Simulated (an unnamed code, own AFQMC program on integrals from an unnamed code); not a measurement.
# The zinc atom (singlet): AFQMC on the coupled-cluster ladder, def2-TZVPP, part 2 of 2

unnamed code, Gaussian basis, and an in-house AFQMC program on its integrals; all values are calculated; def2-TZVPP, frozen cores.

**8. B2PLYP (unrestricted)**

Contents of in.yaml:

```yaml
crystal:
  periodic: [false, false, false]
  atoms:
    - {symbol: Zn, position_ang: [0.000000, 0.000000, 0.000000]}
basis:
  gaussian: {orbitals: def2-TZVPP}
magnetization: {spin_polarized: true, initial_magnetization: 0}
hamiltonian: {xc: {name: B2PLYP}}
correlation: {electrons: outside_noble_gas}
```

On the command line:

```bash
> dft run in.yaml --threads 1 --pin off --events-out ev --progress --plain --max-ram 8192MiB --backend cpu
```

What it wrote:

```text
Functional definition: B2PLYP
  name "B2PLYP"
  cite "Grimme, J. Chem. Phys. 124, 034108 (2006) doi:10.1063/1.2148954"
  cite "Becke, Phys. Rev. A 38, 3098 (1988) doi:10.1103/PhysRevA.38.3098"
  cite "Lee, Yang & Parr, Phys. Rev. B 37, 785 (1988) doi:10.1103/PhysRevB.37.785"
  parameter a = 0.53
  parameter c = 0.27
  exchange = (1 - a)*b88_x + a*exact_x
  correlation = (1 - c)*lyp_c + c*(mp2_os + mp2_ss)
451 factors; integrals over basis functions are off by at most 1.6e-4 eV
mean field evaluation 1: about -48408.0071 eV, gradient 5.9e0 eV
mean field evaluation 2: about -48408.0079 eV, gradient 5.9e0 eV
mean field evaluation 4: about -48408.0503 eV, gradient 1.8e-1 eV
mean field evaluation 8: about -48408.0501 eV, gradient 1.3e-3 eV
mean field -48408.05008409 eV, -1778.9630284353 hartree, gradient 9.1e-7 eV, S^2 0.000000; 0 other end points of the search recorded, 0 dependent functions left out
9 core orbitals not correlated: weight in the atoms' cores, before any rotation towards them, 1.000 or more for the frozen orbitals, at most 0.000 for the correlated occupied ones
reference -48408.05017160 eV, -1778.9630316515 hartree; 6, 6 occupied and 49, 49 virtual orbitals, 451 factors
second order -15.53882851 eV of doubles, -0.00000000 eV of singles
Total energy: -48412.24565530 eV, -1779.1172128336 hartree
```

Run time: 1.3 s. Hardware: 1 thread of AMD EPYC 7R13 (Zen 3), shared host; peak memory 0.72 GiB.

From the report: ⟨S²⟩ of the determinant 0.000 (pure singlet: 0.00).

**9. CCSDT(Q) on RHF**

Contents of in.yaml:

```yaml
crystal:
  periodic: [false, false, false]
  atoms:
    - {symbol: Zn, position_ang: [0.000000, 0.000000, 0.000000]}
basis:
  gaussian: {orbitals: def2-TZVPP}
magnetization: {spin_polarized: false}
correlation: {method: ccsdt_q, electrons: outside_noble_gas}
```

On the command line:

```bash
> dft run in.yaml --threads 1 --pin off --events-out ev --progress --plain --max-ram 24576MiB --backend cuda --devices 0, --max-vram 18GiB
```

What it wrote:

```text
Functional definition: HF
  name "HF"
  cite "Fock, Z. Phys. 61, 126 (1930) doi:10.1007/BF01340294"
  parent pbe
  exchange = exact_x
  correlation = 0
733 factors; integrals over basis functions are off by at most 4.6e-8 eV
mean field evaluation 1: about -48376.5947 eV, gradient 1.5e-1 eV
mean field evaluation 2: about -48376.5947 eV, gradient 1.5e-1 eV
mean field evaluation 4: about -48376.5948 eV, gradient 4.8e-5 eV
mean field evaluation 8: about -48376.5948 eV, gradient 9.1e-4 eV
mean field -48376.59475121 eV, -1777.8070662732 hartree, gradient 7.0e-7 eV, S^2 0.000000; 0 other end points of the search recorded, 0 dependent functions left out
9 core orbitals not correlated: weight in the atoms' cores, before any rotation towards them, 1.000 or more for the frozen orbitals, at most 0.000 for the correlated occupied ones
reference -48376.59475121 eV, -1777.8070662732 hartree; 6, 6 occupied and 49, 49 virtual orbitals, 733 factors
second order -13.28989190 eV of doubles, -0.00000000 eV of singles
cycle   1  -11.73078040 eV  change     1.6e0 eV  update   1.1e-1
cycle   2  -12.36781521 eV  change   -6.4e-1 eV  update   7.0e-2
cycle   3  -12.64580217 eV  change   -2.8e-1 eV  update   2.4e-2
cycle   4  -12.58515311 eV  change    6.1e-2 eV  update   8.9e-3
cycle   5  -12.57094363 eV  change    1.4e-2 eV  update   3.6e-3
cycle   6  -12.57095674 eV  change   -1.3e-5 eV  update   1.0e-3
cycle   7  -12.57301120 eV  change   -2.1e-3 eV  update   4.2e-4
cycle   8  -12.57401197 eV  change   -1.0e-3 eV  update   1.8e-4
cycle   9  -12.57375139 eV  change    2.6e-4 eV  update   7.3e-5
cycle  10  -12.57366473 eV  change    8.7e-5 eV  update   2.5e-5
cycle  11  -12.57367489 eV  change   -1.0e-5 eV  update   7.9e-6
cycle  12  -12.57366748 eV  change    7.4e-6 eV  update   4.4e-6
cycle  13  -12.57366173 eV  change    5.8e-6 eV  update   1.2e-6
cycle  14  -12.57366304 eV  change   -1.3e-6 eV  update   2.8e-7
perturbative correction 0.00457350 eV, 0.0001680729 hartree
Total energy: -48389.16384075 eV, -1778.2689717943 hartree
```

It took 10 s on 1 × NVIDIA H100 80GB HBM3 with 1 thread of AMD EPYC 7R13 (Zen 3), shared host; peak host memory 0.81 GiB.

From the report: correlation -12.5691 eV; T1 0.017; largest double amplitude 0.09.

**10. Phaseless AFQMC, CISD trial on RHF**

It reads the integrals that the CCSD(T) run on this determinant wrote.

On the command line:

```bash
> afqmc ham --method phaseless --trial cisd --walkers 4000 --populations 20 --least-time 60 --time-step 0.005 --steps-per-block 50 --equilibration-blocks 40 --max-blocks 4000 --target-error 0.00013 --factor-cut 1e-05 --seed 4984 --release-times 0.24,0.5,1,1.5 --release-step 0.02 --release-every 3 --taylor-order 6
```

What it wrote:

```text
orbitals 55  electrons 6 6  factors 429 of 451
reference energy -1777.80706627 Eh
CCSD correlation -0.44949142 Eh in 9 cycles, weight of the determinant in the CISD state 0.9054
energy of the start -1778.256580 Eh
 block  time / (1/Eh)  mean weight  energy / Eh
     1     0.250  1.0003  -1778.260331
     2     0.500  0.9999  -1778.263421
     3     0.750  1.0000  -1778.265871
     4     1.000  1.0001  -1778.266347
     5     1.250  0.9993  -1778.267402
     6     1.500  1.0006  -1778.269089
     7     1.750  0.9994  -1778.268678
     8     2.000  1.0004  -1778.266721
     9     2.250  1.0005  -1778.267664
    10     2.500  0.9998  -1778.268259
    13     3.250  0.9997  -1778.268802
    16     4.000  0.9998  -1778.268833
    19     4.750  1.0006  -1778.267506
    22     5.500  1.0004  -1778.268482
    25     6.250  0.9997  -1778.268090
    28     7.000  0.9998  -1778.269681
    31     7.750  1.0001  -1778.269582
    34     8.500  1.0005  -1778.270966
    37     9.250  1.0005  -1778.268072
    40    10.000  0.9997  -1778.269341
    43    10.750  1.0002  -1778.268975
    46    11.500  1.0003  -1778.268156
    49    12.250  1.0000  -1778.268682
    52    13.000  0.9998  -1778.268883
    55    13.750  1.0001  -1778.268663
    58    14.500  0.9995  -1778.269890
    61    15.250  1.0007  -1778.270099
    64    16.000  1.0007  -1778.267941
    67    16.750  1.0003  -1778.267932
    70    17.500  1.0002  -1778.269301
    73    18.250  0.9993  -1778.268693
    76    19.000  1.0008  -1778.269870
    79    19.750  0.9999  -1778.268222
    82    20.500  0.9990  -1778.269270
    85    21.250  1.0000  -1778.267293
    88    22.000  0.9998  -1778.269813
    91    22.750  1.0002  -1778.268982
    94    23.500  1.0004  -1778.269308
    97    24.250  1.0004  -1778.268384
   100    25.000  0.9992  -1778.268594
   103    25.750  1.0002  -1778.270302
   106    26.500  1.0004  -1778.269756
   109    27.250  1.0001  -1778.268780
   112    28.000  1.0003  -1778.268230
   115    28.750  1.0005  -1778.268865
   118    29.500  0.9999  -1778.268949
   121    30.250  1.0005  -1778.269814
   124    31.000  0.9992  -1778.266649
   127    31.750  1.0003  -1778.269695
   130    32.500  0.9998  -1778.269254
   133    33.250  1.0001  -1778.267580
   136    34.000  1.0007  -1778.268380
   139    34.750  1.0005  -1778.267879
error from the spread of 20 populations
released: time / (1/Eh)  energy / Eh  error  mean overlap
  0.24  -1778.268813  0.000111  0.9975
  0.50  -1778.269065  0.000176  0.9939
  1.00  -1778.269102  0.000178  0.9837
  1.50  -1778.269180  0.000205  0.9686
energy -1778.269001 +/- 0.000137 Eh
```

Hardware: 1 × NVIDIA H100 80GB HBM3 with 2 threads of AMD EPYC 7R13 (Zen 3), shared host.

Energy -48389.1646 ± 0.0037 eV. Caveats: constraint bias not in the error.

**11. Free-projection AFQMC, CISD trial on RHF**

It reads the integrals that the CCSD(T) run on this determinant wrote.

On the command line:

```bash
> afqmc ham --method free --trial cisd --walkers 4000 --time-step 0.03 --max-blocks 4000 --target-error 0.00025 --factor-cut 1e-05 --seed 5115 --times 0,0.21,0.42,0.81,1.2,1.8,2.4,3 --taylor-order 8
```

What it wrote:

```text
orbitals 55  electrons 6 6  factors 429 of 451
reference energy -1777.80706627 Eh
CCSD correlation -0.44949142 Eh in 9 cycles, weight of the determinant in the CISD state 0.9054
repeat  energy at the last time / Eh  error
    10  -1778.269268  0.000688
    20  -1778.268545  0.000484
time / (1/Eh)  energy / Eh  error  mean overlap
  0.00  -1778.256700  0.000173  1.1044
  0.21  -1778.265859  0.000122  1.0981
  0.42  -1778.266991  0.000107  1.0973
  0.81  -1778.268108  0.000169  1.0950
  1.20  -1778.268628  0.000161  1.0889
  1.80  -1778.268659  0.000239  1.0807
  2.40  -1778.269201  0.000256  1.0671
  3.00  -1778.268939  0.000443  1.0672
energy -1778.268939 +/- 0.000443 Eh
```

Energy -48389.1630 ± 0.0120 eV. Caveats: remainder of the start not in the error; error above the target.

**12. UHF**

Contents of in.yaml:

```yaml
crystal:
  periodic: [false, false, false]
  atoms:
    - {symbol: Zn, position_ang: [0.000000, 0.000000, 0.000000]}
basis:
  gaussian: {orbitals: def2-TZVPP}
magnetization: {spin_polarized: true, initial_magnetization: 0}
hamiltonian: {xc: hf}
output: {orbitals: {seedname: orbitals}}
```

On the command line:

```bash
> dft run in.yaml --threads 1 --pin off --events-out ev --progress --plain --max-ram 24576MiB --backend cuda --devices 0, --max-vram 18GiB
```

What it wrote:

```text
Functional definition: HF
  name "HF"
  cite "Fock, Z. Phys. 61, 126 (1930) doi:10.1007/BF01340294"
  parent pbe
  exchange = exact_x
  correlation = 0
451 factors; integrals over basis functions are off by at most 1.6e-4 eV
mean field evaluation 1: about -48376.5947 eV, gradient 1.1e-1 eV
mean field evaluation 2: about -48376.5947 eV, gradient 1.1e-1 eV
mean field evaluation 4: about -48376.5948 eV, gradient 4.0e-5 eV
mean field evaluation 8: about -48376.2430 eV, gradient 2.6e0 eV
mean field evaluation 16: about -48366.6840 eV, gradient 1.0e1 eV
mean field -48376.59475125 eV, -1777.8070662747 hartree, gradient 4.0e-5 eV, S^2 0.000000; 0 other end points of the search recorded, 0 dependent functions left out
reference -48376.59475125 eV, -1777.8070662747 hartree; 15, 15 occupied and 49, 49 virtual orbitals, 451 factors
Total energy: -48376.59475125 eV, -1777.8070662747 hartree
```

It took 15 s on 1 × NVIDIA H100 80GB HBM3 with 1 thread of AMD EPYC 7R13 (Zen 3), shared host; peak host memory 1.5 GiB.

From the report: ⟨S²⟩ of the determinant 0.000 (pure singlet: 0.00).

**13. AFQMC on the ladder**

On the RHF determinant, counted from CCSDT(Q) (a yardstick, not exact):

```tsv
level	energy (eV)	from CCSDT(Q) (kJ/mol)	statistical error (kJ/mol)
HF	-48376.5948	+1212.7	
MP2	-48389.8846	-69.5	
CCSD	-48388.8260	+32.6	
CCSD(T)	-48389.1931	-2.8	
CCSDT(Q)	-48389.1638	0.0	
Phaseless AFQMC, CISD trial, step 0.005, 4000 walkers	-48389.1646	-0.1	0.4
Free-projection AFQMC, CISD trial, step 0.03, 4000 walkers	-48389.1630	+0.1	1.2
```

The functionals' totals stand on their own zeros and serve differences with other points: PBE -48412.590 eV; r2SCAN -48419.236 eV; PBE0 -48412.981 eV; B3LYP -48421.377 eV; wB97M-V -48417.152 eV; B2PLYP -48412.246 eV.

**14. Outcome**

This closing draws on all 2 parts.

| quantity | value |
| --- | --- |
| CCSD(T) on RHF from CCSDT(Q) | -2.8 kJ/mol |
| Phaseless AFQMC, CISD trial on RHF from CCSDT(Q) | -0.1 ± 0.4 kJ/mol |
| Free-projection AFQMC, CISD trial on RHF from CCSDT(Q) | +0.1 ± 1.2 kJ/mol |

In words: On RHF the phaseless walk with the CISD trial lies -0.1 kJ/mol from CCSDT(Q), within three error bars. Free projection has no constraint; at the last time it gives +0.1 ± 1.2 kJ/mol. Error bars are statistical and leave out the constraint, the time step and what remains of the start.
